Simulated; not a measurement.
# C₆H₁₈IN₃Zr: a spread of methods and bases, part 2 of 2

Gaussian basis; the settings change from run to run.

## (9) BLYP/def2-SVPD

Set apart from the defaults: D4 dispersion.

in.yaml reads:

```yaml
crystal:
  periodic: [false, false, false]
  atoms:
    - {symbol: C, position_ang: [-2.645751, -0.934621, 0.842898]}
    - {symbol: N, position_ang: [-1.246163, -1.256054, 0.682740]}
    - {symbol: C, position_ang: [-0.839882, -2.412793, 1.433125]}
    - {symbol: Zr, position_ang: [-0.312976, -0.042883, -0.632801]}
    - {symbol: I, position_ang: [-1.550501, -0.213514, -3.137108]}
    - {symbol: N, position_ang: [-0.396715, 1.853675, 0.052207]}
    - {symbol: C, position_ang: [0.239372, 2.797942, -0.837487]}
    - {symbol: C, position_ang: [-1.015061, 2.474739, 1.191608]}
    - {symbol: N, position_ang: [1.621100, -0.600279, -0.778998]}
    - {symbol: C, position_ang: [2.871907, 0.076654, -0.570301]}
    - {symbol: C, position_ang: [1.777428, -1.948468, -1.274982]}
    - {symbol: H, position_ang: [-2.893663, -0.694241, 1.886724]}
    - {symbol: H, position_ang: [-2.922225, -0.061778, 0.234403]}
    - {symbol: H, position_ang: [-3.294899, -1.759945, 0.519929]}
    - {symbol: H, position_ang: [-0.998325, -2.268476, 2.511458]}
    - {symbol: H, position_ang: [-1.406591, -3.307603, 1.137342]}
    - {symbol: H, position_ang: [0.221514, -2.616647, 1.278002]}
    - {symbol: H, position_ang: [-0.475025, 3.533007, -1.232692]}
    - {symbol: H, position_ang: [0.676913, 2.287287, -1.707206]}
    - {symbol: H, position_ang: [1.052247, 3.345936, -0.339697]}
    - {symbol: H, position_ang: [-1.484349, 1.723205, 1.829744]}
    - {symbol: H, position_ang: [-0.279460, 3.018699, 1.801394]}
    - {symbol: H, position_ang: [-1.787081, 3.197613, 0.890334]}
    - {symbol: H, position_ang: [2.702037, 1.090391, -0.201841]}
    - {symbol: H, position_ang: [3.494470, -0.447721, 0.168773]}
    - {symbol: H, position_ang: [3.456133, 0.144120, -1.499515]}
    - {symbol: H, position_ang: [2.325775, -2.584822, -0.565601]}
    - {symbol: H, position_ang: [2.309801, -1.971930, -2.235633]}
    - {symbol: H, position_ang: [0.799980, -2.421505, -1.446809]}
basis:
  gaussian: {orbitals: def2-SVPD}
hamiltonian: {xc: {name: BLYP}, dispersion: d4}
output: {forces: true}
```

Started as:

```console
> dft run in.yaml --threads 11 --pin off --events-out ev --progress --plain --max-ram 174080MiB --backend cuda --devices 0, --max-vram 75GiB
```

The program printed (excerpt; [...] marks lines left out):

```text
Functional definition: BLYP
  name "BLYP"
  cite "Becke, Phys. Rev. A 38, 3098 (1988) doi:10.1103/PhysRevA.38.3098"
  cite "Lee, Yang & Parr, Phys. Rev. B 37, 785 (1988) doi:10.1103/PhysRevB.37.785"
[...]
3350 factors; their error is unknown
[...]
mean field -20355.69141505 eV, -748.0578619200 hartree, gradient 2.9e-5 eV, S^2 0.000000; 0 other end points of the search recorded, 0 dependent functions left out
[...]
reference -20355.69202357 eV, -748.0578842825 hartree; 56, 56 occupied and 337, 337 virtual orbitals, 3350 factors
Total energy: -20357.54630419 eV, -748.1260278385 hartree
Atom 0 at    -2.645751    -0.934621     0.842898 Å, force    -0.173973     0.163987    -0.054388 eV/Å
Atom 1 at    -1.246163    -1.256054     0.682740 Å, force     0.064662    -0.023134     0.054398 eV/Å
Atom 2 at    -0.839882    -2.412793     1.433125 Å, force     0.181590    -0.127529     0.028661 eV/Å
[...]
Atom 19 at     1.052247     3.345936    -0.339697 Å, force     0.334677     0.239262     0.206022 eV/Å
Atom 20 at    -1.484349     1.723205     1.829744 Å, force    -0.188773    -0.289739     0.266835 eV/Å
Atom 21 at    -0.279460     3.018699     1.801394 Å, force     0.306379     0.243165     0.264050 eV/Å
Atom 22 at    -1.787081     3.197613     0.890334 Å, force    -0.328591     0.319451    -0.119867 eV/Å
Atom 23 at     2.702037     1.090391    -0.201841 Å, force    -0.053115     0.405551     0.151804 eV/Å
Atom 24 at     3.494470    -0.447721     0.168773 Å, force     0.278554    -0.222158     0.310442 eV/Å
Atom 25 at     3.456133     0.144120    -1.499515 Å, force     0.263746     0.027432    -0.392730 eV/Å
Atom 26 at     2.325775    -2.584822    -0.565601 Å, force     0.237953    -0.267781     0.288854 eV/Å
Atom 27 at     2.309801    -1.971930    -2.235633 Å, force     0.229857    -0.018457    -0.399606 eV/Å
Atom 28 at     0.799980    -2.421505    -1.446809 Å, force    -0.326431    -0.169055    -0.058807 eV/Å
Dipole moment:     0.374532     0.051466     0.757512 e Å
```

It took 3 s on 1 × H100 with 11 threads of AMD EPYC 7R13, shared host; peak host memory 1 GiB.

Largest force 0.474 eV/Å, dipole 4.07 D.

## (10) CAM-B3LYP/def2-TZVPD

This run has charge -1, multiplicity 2, D4 dispersion, the search for lower states set to light.

Edit in.yaml of step 9 so:

```diff
@@ -33,4 +33,7 @@
 basis:
-  gaussian: {orbitals: def2-SVPD}
-hamiltonian: {xc: {name: BLYP}, dispersion: d4}
+  gaussian: {orbitals: def2-TZVPD}
+total_charge: -1
+magnetization: {spin_polarized: true, initial_magnetization: 1}
+hamiltonian: {xc: {name: CAM-B3LYP}, dispersion: d4}
+scf: {lower_state_search: light}
 output: {forces: true}
```

Launched as before.

The program printed (excerpt; [...] marks lines left out):

```text
Functional definition: CAM-B3LYP
  name "CAM-B3LYP"
  cite "Yanai, Tew & Handy, Chem. Phys. Lett. 393, 51 (2004) doi:10.1016/j.cplett.2004.06.011"
  cite "Iikura, Tsuneda, Yanai & Hirao, J. Chem. Phys. 115, 3540 (2001) doi:10.1063/1.1383587"
  cite "Becke, Phys. Rev. A 38, 3098 (1988) doi:10.1103/PhysRevA.38.3098"
  cite "Lee, Yang & Parr, Phys. Rev. B 37, 785 (1988) doi:10.1103/PhysRevB.37.785"
  cite "Vosko, Wilk & Nusair, Can. J. Phys. 58, 1200 (1980) doi:10.1139/p80-159"
[...]
  # Exact exchange under (alpha + beta erf(omega r))/r, Becke's under what is left of 1/r.
[...]
3297 factors; their error is unknown
1409 factors; integrals over basis functions are off by at most 3.4e-5 eV
[...]
mean field -20368.22473200 eV, -748.5184528225 hartree, gradient 1.3e-6 eV, S^2 0.750317; 7 other end points of the search recorded, 0 dependent functions left out
[...]
Atom 19 at     1.052247     3.345936    -0.339697 Å, force     0.003987    -0.024261     0.001845 eV/Å
Atom 20 at    -1.484349     1.723205     1.829744 Å, force     0.042719     0.040277    -0.005878 eV/Å
Atom 21 at    -0.279460     3.018699     1.801394 Å, force     0.016185    -0.037083     0.010878 eV/Å
Atom 22 at    -1.787081     3.197613     0.890334 Å, force    -0.003339    -0.017648    -0.017531 eV/Å
Atom 23 at     2.702037     1.090391    -0.201841 Å, force     0.019685    -0.054290     0.012871 eV/Å
Atom 24 at     3.494470    -0.447721     0.168773 Å, force    -0.026494     0.010794     0.028929 eV/Å
Atom 25 at     3.456133     0.144120    -1.499515 Å, force    -0.022181     0.003686    -0.008507 eV/Å
Atom 26 at     2.325775    -2.584822    -0.565601 Å, force    -0.019047     0.010478     0.011384 eV/Å
Atom 27 at     2.309801    -1.971930    -2.235633 Å, force    -0.023058    -0.004327     0.036801 eV/Å
Atom 28 at     0.799980    -2.421505    -1.446809 Å, force     0.053158    -0.002408     0.013185 eV/Å
Dipole moment:     0.070358     0.009438     0.140203 e Å
```

It took 15 s on 1 × H100 with 11 threads of AMD EPYC 7R13, shared host; peak host memory 1.7 GiB.

Largest force 0.784 eV/Å, ⟨S²⟩ 0.750.

## (11) The runs in one table

| level | charge | multiplicity | geometry | functions | energy (eV) | time |
| --- | --- | --- | --- | --- | --- | --- |
| CAM-B3LYP/STO-3G | 0 | 1 | relaxed | 117 | -292708.209 | 2.8 s |
| PBE0-DH/def2-TZVP | 0 | 1 | relaxed | 477 | -20365.645 | 4.6 s |
| BLYP/def2-mTZVPP | 0 | 1 | relaxed | 345 | -20366.630 | 2.5 s |
| wB97M-V/ANO-RCC-VTZP | 0 | 1 | relaxed | 658 | -302515.027 | 23 s |
| PBE0-DH/def2-TZVPP | 0 | 1 | relaxed | 637 | -20361.692 | 5.5 s |
| revPBE/STO-3G | 0 | 1 | relaxed | 117 | -292686.734 | 5 s |
| wB97X-V/STO-3G | 0 | 1 | shaken | 117 | -292667.337 | 8.5 s |
| BLYP/def2-SVPD | 0 | 1 | relaxed | 393 | -20357.546 | 3 s |
| CAM-B3LYP/def2-TZVPD | -1 | 2 | relaxed | 594 | -20369.092 | 15 s |

## (12) What came out

The summary covers parts 1 to 2.

```
                                         quantity                       value
                                             runs                           9
                                         quickest     BLYP/def2-mTZVPP, 2.5 s
                                          slowest  wB97M-V/ANO-RCC-VTZP, 23 s
spread of total energies, same state and geometry                 282157.5 eV
                  dipole, same state and geometry              3.86 to 4.08 D
```

Run time spans a factor of 9, from BLYP/def2-mTZVPP to wB97M-V/ANO-RCC-VTZP. The jobs differ in tasks and options as well as level. Total energies at one charge and spin differ by 282157 eV between levels, so only differences within one level mean anything. Some of these runs are scalar-relativistic and others not, which shifts the totals of all-electron atoms past neon by eV; core potentials, where a basis has them, take the core out of the total altogether. At the PBE0-D4/def2-TZVP geometry and in the same state, runs without warnings or point charges leave forces up to 2.53 eV/Å (CAM-B3LYP/STO-3G). At that geometry and state the dipole changes by 6 % between the lowest and highest value.
